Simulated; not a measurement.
# Cu3Pt: which structure is lowest, part 2 of 2

Aim: relax 2 candidate structures of Cu3Pt by the same steps and rank them by energy.

DFT PBE, scalar-relativistic, plane waves, PAW. The steps go on from the part before.

### 6 Probe: one point at the start (candidate B)

The input, input.yaml:

```yaml
crystal:
  lattice:
    - [0.0, 3.0117217264, 3.0117217264]
    - [3.0117217264, 0.0, 3.0117217264]
    - [3.0117217264, 3.0117217264, 0.0]
  atoms:
    - { symbol: Cu, position: [0.5, 0.5, 0.5] }
    - { symbol: Cu, position: [0.25, 0.25, 0.25] }
    - { symbol: Cu, position: [0.75, 0.75, 0.75] }
    - { symbol: Pt, position: [0.0, 0.0, 0.0] }
basis:
  ecutwfc: 420
kpoints:
  mp_grid: { grid: [6, 6, 6] }
hamiltonian:
  xc: pbe
scf:
  occupations: { method: gaussian, width: 0.1 }
  lower_state_search: "off"
output:
  forces: true
  stress: true
  eigenvalues: true
```

Started as:

```console
$ dft run input.yaml --threads 1 --pin off --max-ram 2560MiB --backend cpu --events-out ev --progress --plain --runs-dir out
```

Output, shortened:

```text
Warning: RAYON_NUM_THREADS=1 ignored (pool sized by the plan → 1); use --threads N
[...]
Pseudopotentials: kind: paw
Pseudopotential: Cu, paw, valence charge 19, recommended cutoff 420 eV (normal), Cu.paw
Pseudopotential: Pt, paw, valence charge 18, recommended cutoff 420 eV (normal), Pt.paw
Functional definition: PBE
[...]
Crystal: 4 atoms, lattice volume = 54.635 Å³
[...]
--- Forces (eV/Å), atoms counted from 1 ---
  atom   1  Cu     0.00000000    -0.00000000     0.00000000
  atom   2  Cu     0.00000000     0.00000000     0.00000000
  atom   3  Cu    -0.00000000    -0.00000000     0.00000000
  atom   4  Pt    -0.00000000     0.00000000    -0.00000000
[...]
--- Stress (GPa, compression-positive) ---
       -7.191970       0.000000      -0.000000
       -0.000000      -7.191970      -0.000000
       -0.000000      -0.000000      -7.191970
  P = ⅓ Tr σ = -7.1920 GPa (-71.920 kbar)
--- Band table (eV; the first three rows and the last of 16) ---
[...]
```

Wall time 2.3 s (1 thread of Arm Neoverse V1, shared host); peak memory 0.33 GiB.

The probe gives pressure -7.2 GPa, largest force 0.00 eV/Å, gap on this mesh none (metal). Stress or forces are large, so a loose relaxation on a coarse mesh comes first.

### 7 Coarse relaxation (candidate B)

input.yaml: that of step 6 with these lines changed.

```diff
@@ -23 +23,6 @@
   eigenvalues: true
+relax:
+  adjacent_minimum: "off"
+  f_tol: 0.04
+  max_steps: 70
+  cell: { stress_tol: 0.4 }
```

Started as:

```console
$ dft run input.yaml --threads 1 --pin off --max-ram 2560MiB --backend cpu --events-out ev --progress --plain --runs-dir out
```

Output:

```text
Warning: RAYON_NUM_THREADS=1 ignored (pool sized by the plan → 1); use --threads N
Engine: dft, aarch64-unknown-linux-gnu
Pseudopotentials: kind: paw
Pseudopotential: Cu, paw, valence charge 19, recommended cutoff 420 eV (normal), Cu.paw
Pseudopotential: Pt, paw, valence charge 18, recommended cutoff 420 eV (normal), Pt.paw
Functional definition: PBE
  parameter kappa = 0.804
  parameter beta = 0.06672455060314922
  exchange = pbe_x(kappa = kappa, mu = beta*pi^2/3)
  correlation = pbe_c(beta = beta)
Crystal: 4 atoms, lattice volume = 54.635 Å³
Basis set: ecut = 420 eV, 1067 PW (Γ), exchange–correlation on 60×60×60 points (8 copies of the dense FFT grid, shifted against one another)
Bands: 45, of which v1, the nominal top of the filled ones, is band 38 counted from 1 (37 counted from 0)
Symmetry: 48 space group operations
Space group: Fm-3m (ITA 225), of the structure as read, at distance tolerance 3.8e-5 Å
k-points: 16 of 216
Non-local potential: Cu, projectors of the file, l = 0: 3, l = 1: 2, l = 2: 3, l = 3: 1
Non-local potential: Pt, projectors of the file, l = 0: 3, l = 1: 2, l = 2: 2, l = 3: 1
PAW form: soft (Blöchl's): semilocal exchange-correlation on the pseudo side does not see the compensation charge
PAW one-centre angular grid: Cu, 590 points (default); XC on 64 Gauss nodes
PAW one-centre angular grid: Pt, 590 points (default); XC on 64 Gauss nodes
Initial density: superposition of atomic densities (neutral atoms: chi_scale 0, normalization atom), corrected by the library's trained network
Initial wavefunctions: pseudopotential atomic-orbital guess
Functional: x = pbe(κ = 0.804, μ = 0.2195149727645171), c = pbe(β = 0.06672455060314922)
SCF iter   1: F=—  HF=-32398.816322 eV  |F-HF|=—  |Δ(HF+E_count)|=         —  Δρ=5.31e-3  dr2=2.64e-2  ethr=1.77e-3  ⟨swp⟩=5.5  Hψ=2306  notcnv=0  defer=5
preconditioner: auto → none  [insulator: Δε(μ)=0.103 eV  Ē_g=9.127 eV  σ=0.100 eV  W_gap=0.53  n_scr=14 (ndim 8)  ℏωp=32.9 eV  f_vac=0.000  D(μ)=1.04/eV (n_scr^D=8)  ε∞_Penn≈14.0]
SCF iter   2: F=—  HF=-32398.813296 eV  |F-HF|=—  |Δ(HF+E_count)|=   3.03e-3  Δρ=1.62e-3  dr2=2.16e-3  ethr=3.52e-5  ⟨swp⟩=2.1  Hψ=1088  notcnv=0  defer=5
SCF iter   3: F=—  HF=-32398.813040 eV  |F-HF|=—  |Δ(HF+E_count)|=   2.56e-4  Δρ=3.15e-4  dr2=4.76e-5  ethr=2.88e-6  ⟨swp⟩=1.7  Hψ=783  notcnv=0  defer=5
SCF iter   4: F=—  HF=-32398.813031 eV  |F-HF|=—  |Δ(HF+E_count)|=   9.01e-6  Δρ=6.28e-5  dr2=1.03e-6  ethr=6.35e-8  ⟨swp⟩=2.0  Hψ=1017  notcnv=0  defer=5
SCF iter   5: F=—  HF=-32398.813031 eV  |F-HF|=—  |Δ(HF+E_count)|=   7.61e-8  Δρ=3.12e-5  dr2=2.63e-7  ethr=1.37e-9  ⟨swp⟩=2.0  Hψ=1281  notcnv=0  defer=5
SCF iter   6: F=-32398.813031 eV  HF=-32398.813031 eV  |F-HF|=3.46e-9  |Δ(HF+E_count)|=   5.07e-8  Δρ=4.92e-6  dr2=8.26e-9  ethr=1.33e-10  ⟨swp⟩=7.6  Hψ=2981  notcnv=0
SCF 1 converged in 6 iterations: F = -32398.813031 eV  dr2 = 8.26e-9
relax step   1: F+E_penalty+E_count = -32398.81303100 eV  Δ(F+E_penalty+E_count) = +0.000e0 eV  max|allowed force component| = 2.313e-17 eV/Å  Δτ_max = 0.0000 Å  P = -7.192 GPa  Ω = 54.635 Å³  (6 SCF iters, dr2 threshold 1.00e-7 eV, accepted)
Crystal: 4 atoms, lattice volume = 52.079 Å³
Basis set: ecut = 420 eV, 965 PW (Γ), exchange–correlation on 60×60×60 points (8 copies of the dense FFT grid, shifted against one another)
Initial density: handed on by an earlier stage of this run
Initial wavefunctions: those handed on with the density
iter 1 solved again at ethr=7.18e-5 eV; its pass at ethr=3.10e-3 eV (dr2=5.39e-2 eV) is discarded
SCF iter   1: F=—  HF=-32398.891016 eV  |F-HF|=—  |Δ(HF+E_count)|=         —  Δρ=1.25e-2  dr2=5.47e-2  ethr=7.18e-5  ⟨swp⟩=2.0  Hψ=3118  notcnv=0
preconditioner: auto → Kerker (q_TF=auto, 2.899 Å⁻¹)  [metal: Δε(μ)=0.099 eV  Ē_g=9.456 eV  σ=0.100 eV  W_gap=0.47  n_scr=14 (ndim 8)  ℏωp=33.7 eV  f_vac=0.000  D(μ)=0.82/eV (n_scr^D=0)]
SCF iter   2: F=—  HF=-32398.880613 eV  |F-HF|=—  |Δ(HF+E_count)|=   1.04e-2  Δρ=3.45e-3  dr2=6.77e-3  ethr=7.18e-5  ⟨swp⟩=2.0  Hψ=974  notcnv=0
SCF iter   3: F=—  HF=-32398.878546 eV  |F-HF|=—  |Δ(HF+E_count)|=   2.07e-3  Δρ=2.11e-3  dr2=2.03e-3  ethr=9.03e-6  ⟨swp⟩=2.1  Hψ=1071  notcnv=0
SCF iter   4: F=—  HF=-32398.878216 eV  |F-HF|=—  |Δ(HF+E_count)|=   3.30e-4  Δρ=5.47e-4  dr2=8.74e-5  ethr=2.71e-6  ⟨swp⟩=2.0  Hψ=928  notcnv=0
SCF iter   5: F=—  HF=-32398.878282 eV  |F-HF|=—  |Δ(HF+E_count)|=   6.55e-5  Δρ=1.36e-4  dr2=1.63e-5  ethr=1.16e-7  ⟨swp⟩=2.1  Hψ=1061  notcnv=0
SCF iter   6: F=—  HF=-32398.878283 eV  |F-HF|=—  |Δ(HF+E_count)|=   1.25e-6  Δρ=4.59e-5  dr2=1.10e-6  ethr=2.17e-8  ⟨swp⟩=2.7  Hψ=1030  notcnv=0
SCF iter   7: F=—  HF=-32398.878283 eV  |F-HF|=—  |Δ(HF+E_count)|=   6.09e-8  Δρ=4.19e-5  dr2=6.96e-7  ethr=5.33e-10  ⟨swp⟩=5.1  Hψ=2903  notcnv=0
SCF iter   8: F=-32398.878283 eV  HF=-32398.878283 eV  |F-HF|=6.45e-9  |Δ(HF+E_count)|=   1.31e-7  Δρ=6.09e-6  dr2=1.77e-8  ethr=5.33e-10  ⟨swp⟩=2.6  Hψ=2413  notcnv=0
SCF 2 converged in 8 iterations: F = -32398.878283 eV  dr2 = 1.77e-8
relax step   2: F+E_penalty+E_count = -32398.87828274 eV  Δ(F+E_penalty+E_count) = -6.525e-2 eV  max|allowed force component| = 1.156e-16 eV/Å  Δτ_max = 0.0000 Å  P = -0.398 GPa  Ω = 52.079 Å³  energy of the carried Pulay correction = +1.706e-3 eV  (8 SCF iters, dr2 threshold 4.00e-7 eV, accepted)
Initial wavefunctions: pseudopotential atomic-orbital guess (no wavefunctions were taken with the density)
iter 1 solved again at ethr=5.55e-9 eV; its pass at ethr=3.10e-3 eV (dr2=4.16e-6 eV) is discarded
SCF iter   1: F=—  HF=-32398.876317 eV  |F-HF|=—  |Δ(HF+E_count)|=         —  Δρ=1.37e-4  dr2=1.61e-6  ethr=5.55e-9  ⟨swp⟩=4.1  Hψ=4650  notcnv=0
preconditioner: auto → none  [insulator: Δε(μ)=0.107 eV  Ē_g=9.514 eV  σ=0.100 eV  W_gap=0.51  n_scr=14 (ndim 8)  ℏωp=33.7 eV  f_vac=0.000  D(μ)=0.84/eV (n_scr^D=0)  ε∞_Penn≈13.6]
SCF iter   2: F=—  HF=-32398.876320 eV  |F-HF|=—  |Δ(HF+E_count)|=   3.02e-6  Δρ=8.86e-5  dr2=1.61e-6  ethr=2.14e-9  ⟨swp⟩=2.0  Hψ=1305  notcnv=0
SCF iter   3: F=—  HF=-32398.876321 eV  |F-HF|=—  |Δ(HF+E_count)|=   6.20e-7  Δρ=3.73e-5  dr2=3.46e-7  ethr=2.14e-9  ⟨swp⟩=2.0  Hψ=983  notcnv=0
SCF iter   4: F=—  HF=-32398.876321 eV  |F-HF|=—  |Δ(HF+E_count)|=   9.54e-8  Δρ=4.35e-6  dr2=2.75e-9  ethr=4.62e-10  ⟨swp⟩=2.2  Hψ=1168  notcnv=0
iter 5 did not close the SCF: its close was put off for the readings that it lacked (scf_convergence_deferred on its scf_iter line)
SCF iter   5: F=-32398.876321 eV  HF=-32398.876321 eV  |F-HF|=2.62e-10  |Δ(HF+E_count)|=   3.22e-9  Δρ=8.15e-7  dr2=1.86e-10  ethr=3.67e-12  ⟨swp⟩=2.0  Hψ=1289  notcnv=0
SCF iter   6: F=-32398.876321 eV  HF=-32398.876321 eV  |F-HF|=3.64e-12  |Δ(HF+E_count)|=  4.73e-11  Δρ=1.61e-7  dr2=7.35e-12  ethr=1.00e-12  ⟨swp⟩=2.1  Hψ=2240  notcnv=0
SCF 3 converged in 6 iterations: F = -32398.876321 eV  dr2 = 7.35e-12
relax step   3: F+E_penalty+E_count = -32398.87632088 eV  Δ(F+E_penalty+E_count) = +1.962e-3 eV  max|allowed force component| = 1.133e-16 eV/Å  Δτ_max = 0.0000 Å  P = -0.360 GPa  Ω = 52.079 Å³  stress off target by 3.60e-1 GPa  SCF on the basis re-selected at this cell (its energy is not comparable with the rows above)  (6 SCF iters)
basis re-selected at this cell: Δ(F+E_penalty+E_count) = +1.962e-3 eV, ΔP = +0.037 GPa vs the last step (what re-selecting the basis moved, of the pressure what is left beyond the Pulay correction that the steps carried, after the strain that the cell walked since its last selection, with what the two solves' SCF thresholds leave and, on support functions, any second-order correction that the steps lacked; it is no measure of the basis error at this ecutwfc). This SCF's stress stands 3.60e-1 GPa from its target on what of the cell is left free (relax.cell.stress_tol is 4.00e-1 GPa) and its largest allowed force component is 1.13e-16 eV/Å (relax.f_tol is 4.00e-2 eV/Å): within both
SCF converged after 6 iterations
Free energy (F): -32398.876321 eV
Harris-Foulkes:  -32398.876321 eV  (|F-HF|=3.64e-12)
Internal energy: -32398.872144 eV  (E = F + TS)
E sigma→0 (E₀):  -32398.874232 eV
Entropy (-TS):   -0.004177 eV (-1.044 meV/atom)
Fermi energy:    17.744147 eV
--- Per-component energies (eV) ---
  E_band       = -1220.463169
  E_kinetic    = 1537.061885
  E_local      = -13966.891025  (includes V_loc(G=0)·N_el)
  E_nonlocal   = 1374.718740
  E_hartree    = 6067.707750
  E_xc         = -529.708957
  E_vxc        = -648.528479  (∫ρ·V_xc dr)
  E_paw        = -14447.090403  (= ΣΔE_a)
  E_vpaw       = -1652.240700  (= ΣTr[D̂ρ^β])
  E_aug_tail   = 0.000869  (compensation charges beyond the density's cutoff)
  E_ewald      = -12434.671002
  E_smearing   = -0.004177  (= −TS)
  E_closure    = -0.000000  (closes the sum)
  Σ components = -32398.876321   (vs F -32398.876321, Δ=0.00e0)
--- Forces (eV/Å), atoms counted from 1 ---
  atom   1  Cu     0.00000000     0.00000000    -0.00000000
  atom   2  Cu     0.00000000     0.00000000     0.00000000
  atom   3  Cu    -0.00000000    -0.00000000    -0.00000000
  atom   4  Pt    -0.00000000     0.00000000     0.00000000
  max |Σ_I F_I| component: 2.78e-17 eV/Å
--- Stress (GPa, compression-positive) ---
       -0.360158       0.000000       0.000000
       -0.000000      -0.360158       0.000000
        0.000000       0.000000      -0.360158
  P = ⅓ Tr σ = -0.3602 GPa (-3.602 kbar)
--- Band table (eV; the first three rows and the last of 16) ---
  k-point 0: bands = ["-94.4366", "-94.3930", "-94.3924", "-80.1741", "-51.8215", "-51.8215", "-51.8215", "-51.7739", "-51.7739", "-51.7739", "-51.7586", "-51.7586", "-51.7586", "-34.4110", "-34.4110", "-34.4110", "8.6353", "13.0547", "13.0547", "13.6361", "13.6361", "13.6361", "14.5698", "14.5698", "14.5698", "15.0290", "15.0290", "15.0290", "16.0131", "16.0131", "16.1321", "16.1321", "16.8617", "16.8617", "16.8617", "16.9305", "16.9305", "24.0598", "24.1327", "24.1327", "24.1327", "25.0583", "26.2598", "26.2598", "26.2598"]
  k-point 1: bands = ["-94.4365", "-94.3931", "-94.3926", "-80.1741", "-51.8222", "-51.8222", "-51.8214", "-51.7730", "-51.7730", "-51.7717", "-51.7610", "-51.7588", "-51.7588", "-34.4116", "-34.4110", "-34.4110", "9.0382", "13.1839", "13.1839", "13.4706", "13.6834", "13.6834", "14.4826", "14.5994", "14.5994", "14.9742", "14.9742", "15.2050", "15.9907", "15.9907", "16.1239", "16.1239", "16.3608", "16.7532", "16.7532", "16.8689", "16.8689", "21.4142", "23.8904", "23.8904", "23.9815", "25.2874", "25.2874", "25.4294", "26.1898"]
  k-point 2: bands = ["-94.4362", "-94.3932", "-94.3928", "-80.1741", "-51.8237", "-51.8237", "-51.8205", "-51.7712", "-51.7712", "-51.7683", "-51.7654", "-51.7592", "-51.7592", "-34.4128", "-34.4112", "-34.4112", "10.1657", "13.1823", "13.4807", "13.4807", "13.8439", "13.8439", "13.9465", "14.6030", "14.6030", "14.7988", "14.7988", "15.3365", "15.7712", "15.9714", "15.9714", "16.1159", "16.1159", "16.4741", "16.4741", "16.8101", "16.8101", "18.6666", "23.3940", "23.3940", "23.6456", "24.6191", "24.6191", "25.4062", "28.5006"]
  k-point 15: bands = ["-94.4358", "-94.3933", "-94.3931", "-80.1741", "-51.8278", "-51.8246", "-51.8176", "-51.7753", "-51.7654", "-51.7651", "-51.7642", "-51.7618", "-51.7609", "-34.4131", "-34.4120", "-34.4115", "12.3400", "12.5066", "12.8493", "12.9039", "14.0843", "14.3177", "14.3598", "14.8065", "14.8855", "14.9139", "15.4231", "15.4772", "15.6504", "15.6790", "15.9409", "15.9957", "16.2032", "16.4923", "16.7626", "17.1043", "17.2099", "17.4630", "17.4844", "18.0844", "24.3821", "25.2091", "28.4088", "28.4957", "31.9377"]
--- Relaxed structure (2 steps of the walk, 2 accepted, 1 SCFs on fresh bases) ---
  F+E_penalty+E_count = -32398.87632088 eV   max|allowed force component| = 1.133e-16 eV/Å   (the final SCF, on the basis selected at the relaxed cell)
  cell:  # Å, volume = 52.0789 Å³
    - [-2.165533113980626e-34, 2.9639936709965458, 2.9639936709965458]
    - [2.9639936709965458, 2.376513362217709e-34, 2.9639936709965458]
    - [2.9639936709965458, 2.9639936709965458, 2.1098024823708303e-35]
  atoms:
    - { symbol: Cu, position: [0.5, 0.5, 0.5] }
    - { symbol: Cu, position: [0.25, 0.25, 0.25] }
    - { symbol: Cu, position: [0.75, 0.75, 0.75] }
    - { symbol: Pt, position: [-1.641327001516399e-33, 7.140838253350565e-34, 1.332245942789285e-33] }
```

Wall time 8.5 s (1 thread of Arm Neoverse V1, shared host); peak memory 0.35 GiB.

The steps of the relaxation:

| step | energy from step 1 (eV/cell) | largest force component (eV/Å) | pressure (GPa) | volume (Å³) |
| --- | --- | --- | --- | --- |
| 1 | 0.0000 | 0.0000 | -7.19 | 54.64 |
| 2 | -0.0653 | 0.0000 | -0.40 | 52.08 |
| 3 | -0.0633 | 0.0000 | -0.36 | 52.08 |

Step 1 is the start. Step 3 repeats the geometry before it on a plane-wave basis chosen anew for that cell, so its energy need not be comparable with the rows above.

Lengths and angles in the start's conventional setting:

|  | before | after | change |
| --- | --- | --- | --- |
| a (Å) | 6.023 | 5.928 | -1.6 % |
| b (Å) | 6.023 | 5.928 | -1.6 % |
| c (Å) | 6.023 | 5.928 | -1.6 % |
| volume (Å³/atom) | 13.66 | 13.02 | -4.7 % |
| shortest distance (Å) | 2.608 | 2.567 | -1.6 % |
| space group (0.01 Å) | Fm-3m | Fm-3m | same |

The run keeps the 48 symmetry operations of the start, so it could not have lowered the symmetry.

### 8 Relaxing cell and atoms (candidate B)

The input, input.yaml:

```yaml
crystal:
  lattice:
    - [0.0, 2.963993671, 2.963993671]
    - [2.963993671, 0.0, 2.963993671]
    - [2.963993671, 2.963993671, 0.0]
  atoms:
    - { symbol: Cu, position: [0.5, 0.5, 0.5] }
    - { symbol: Cu, position: [0.25, 0.25, 0.25] }
    - { symbol: Cu, position: [0.75, 0.75, 0.75] }
    - { symbol: Pt, position: [0.0, 0.0, 0.0] }
basis:
  ecutwfc: 420
kpoints:
  mp_grid: { grid: [14, 14, 14] }
hamiltonian:
  xc: pbe
scf:
  occupations: { method: gaussian, width: 0.1 }
output:
  forces: true
  stress: true
  eigenvalues: true
relax:
  adjacent_minimum: "off"
  f_tol: 0.01
  max_steps: 80
  cell: { stress_tol: 0.05 }
```

Started as:

```console
$ dft run input.yaml --threads 1 --pin off --max-ram 2560MiB --backend cpu --events-out ev --progress --plain --runs-dir out
```

Output, shortened:

```text
Warning: RAYON_NUM_THREADS=1 ignored (pool sized by the plan → 1); use --threads N
[...]
Pseudopotentials: kind: paw
Pseudopotential: Cu, paw, valence charge 19, recommended cutoff 420 eV (normal), Cu.paw
Pseudopotential: Pt, paw, valence charge 18, recommended cutoff 420 eV (normal), Pt.paw
Functional definition: PBE
[...]
Crystal: 4 atoms, lattice volume = 52.079 Å³
[...]
  cell:  # Å, volume = 52.1080 Å³
    - [-8.916901057567283e-35, 2.9645464648792177, 2.9645464648792177]
    - [2.9645464648792177, -1.2738430082238974e-35, 2.9645464648792177]
    - [2.9645464648792177, 2.9645464648792177, -5.09537203289559e-35]
  atoms:
    - { symbol: Cu, position: [0.5, 0.5, 0.5] }
    - { symbol: Cu, position: [0.25, 0.25, 0.25] }
    - { symbol: Cu, position: [0.75, 0.75, 0.75] }
    - { symbol: Pt, position: [-3.0881249065942686e-36, -1.64982015557776e-36, 1.2140984221815824e-35] }
```

Wall time 45 s (1 thread of Arm Neoverse V1, shared host); peak memory 0.47 GiB.

The steps of the relaxation:

```
step  energy from step 1 (eV/cell)  largest force component (eV/Å)  pressure (GPa)  volume (Å³)
   1                        0.0000                          0.0000            0.10        52.08
   2                        0.0000                          0.0000            0.01        52.11
   3                        0.0000                          0.0000            0.01        52.11
```

Step 1 is the start. Step 3 repeats the geometry before it on a plane-wave basis chosen anew for that cell, so its energy need not be comparable with the rows above.

Lengths and angles in the start's conventional setting:

|  | before | after | change |
| --- | --- | --- | --- |
| a (Å) | 5.928 | 5.929 | 0.0 % |
| b (Å) | 5.928 | 5.929 | 0.0 % |
| c (Å) | 5.928 | 5.929 | 0.0 % |
| volume (Å³/atom) | 13.02 | 13.03 | +0.1 % |
| shortest distance (Å) | 2.567 | 2.567 | 0.0 % |
| space group (0.01 Å) | Fm-3m | Fm-3m | same |

Forces and stress were held to the start's 48 operations: a distortion of lower symmetry was not tested.

### 9 Changed: hubbard.sites [{species: Cu, l: d, u_eff: 8.0}], hubbard.double_counting fll, preconditioner none, f_tol 0.1, max_displacement 0.5

input.yaml: that of step 8 with these lines changed.

```diff
@@ -16,12 +16,15 @@
   xc: pbe
+  hubbard: { sites: [{ species: Cu, l: d, u_eff: 8.0 }], double_counting: fll }
 scf:
   occupations: { method: gaussian, width: 0.1 }
+  mixing: { preconditioner: none }
 output:
   forces: true
+  eigenvalues: true
   stress: true
-  eigenvalues: true
 relax:
   adjacent_minimum: "off"
-  f_tol: 0.01
+  f_tol: 0.1
   max_steps: 80
   cell: { stress_tol: 0.05 }
+  max_displacement: 0.5
```

Started as:

```console
$ dft run input.yaml --threads 1 --pin off --max-ram 2560MiB --backend cpu --events-out ev --progress --plain --runs-dir out
```

Output, shortened:

```text
Warning: RAYON_NUM_THREADS=1 ignored (pool sized by the plan → 1); use --threads N
Cu: projections on atomic orbitals take those of the free atom [Ne] 3s2 3p6 3d10 4s1, of charge +0.00 (hamiltonian.pseudopotentials.projection_atoms); the dataset's partial waves leave at most 2.0e-6 of an orbital's norm unspanned inside its sphere
[...]
  cell:  # Å, volume = 53.3710 Å³
    - [9.076131433595271e-35, 2.98830592608884, 2.98830592608884]
    - [2.98830592608884, 4.745065205634019e-34, 2.98830592608884]
    - [2.98830592608884, 2.98830592608884, 8.96467017037568e-34]
  atoms:
    - { symbol: Cu, position: [0.5, 0.5, 0.5] }
    - { symbol: Cu, position: [0.25, 0.25, 0.25] }
    - { symbol: Cu, position: [0.75, 0.75, 0.75] }
    - { symbol: Pt, position: [-1.1485286467675945e-34, 7.38188761918767e-35, 1.1332995376391843e-34] }
```

Wall time 85 s (1 thread of Arm Neoverse V1, shared host); peak memory 0.61 GiB.

```
    run     ending                                          energy change  pressure (GPa)  gap (eV)  force (eV/Å)  cycles  time
 step 8  converged                                                      0             0.0      0.00          0.00       -  45 s
variant  converged  +466.3 meV/atom (U changed: no physical gain or loss)             0.0      0.00          0.00       -  85 s
```

Changing the Hubbard U, mixing, convergence setting and walk settings moves the energy by +466.3 meV/atom, and the final volume goes from 52.11 to 53.37 Å³. The U term adds an energy of its own, so the shift says nothing about which run is better.

### 10 Results

What follows sums up all 2 parts.

Formation energies count from the elements, computed with the same settings in runs not shown here.

| candidate | start | space group at the end | atoms | volume (Å³/atom) | energy above the lowest (meV/atom) | gap on the mesh (eV) | formation energy (eV/atom) |
| --- | --- | --- | --- | --- | --- | --- | --- |
| A | structure reported for this formula (Pm-3m, No. 221) | Pm-3m | 4 | 12.94 | 0.0 | 0.00 | -0.135 |
| B | BiF3 (D0_3) type (Fm-3m, No. 225) | Fm-3m | 4 | 13.03 | 55.6 | 0.00 | -0.080 |

In words: The lowest is A, in Pm-3m; B follows 56 meV/atom higher. The ranking holds among these candidates alone. With -0.14 eV/atom the lowest lies under the elements, which doesn't yet make it stable against other compounds of them. Spin-orbit coupling is left out for Pt.
